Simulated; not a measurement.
**HfAu: equation of state with PBE**

HfAu:

```
Au Hf
1.0
     3.48386    0.00000    0.00000
     0.00000    3.48386    0.00000
     0.00000    0.00000    6.32052
Au Hf
2 2
Cartesian
  1.7419 0.0000 3.9729
  0.0000 1.7419 2.3477
  1.7419 0.0000 0.9381
  0.0000 1.7419 5.3824
```

The cell comes from a database or a generator and needn't be the stable form of this composition.

- Program: an electronic-structure code
- Task: equation of state
- Functional: PBE
- Potentials or basis: built-in PAW
- Cutoff: 420 eV
- Density cutoff: 1680 eV
- k mesh: 8 × 8 × 4
- Occupations: fermi-dirac, width 0.05 eV
- Spin: no spin polarisation

```yaml
Equilibrium_volume: 19.68 Å³/atom
Bulk_modulus_at_fixed_shape_and_positions: 142 GPa
Pressure_derivative_of_the_bulk_modulus: 4.6
```

Energy against volume, from the lowest point:
```tsv
volume (Å³/atom)	energy (meV/atom)
18.028	71.96
18.411	40.61
18.795	18.80
19.179	5.56
19.562	0.00
19.946	1.31
20.329	8.78
```

All runs of the series together: 31 s on 2 threads of Intel(R) Xeon(R) Platinum 8223CL CPU @ 3.00GHz (Skylake/Cascade Lake) (shared host).

Caveat: the cell was scaled at fixed shape and fractional positions, which overstates the stiffness of a crystal with free parameters, most of all of layers and chains. Spin-orbit coupling is left out, which matters for the levels of Au, Hf.
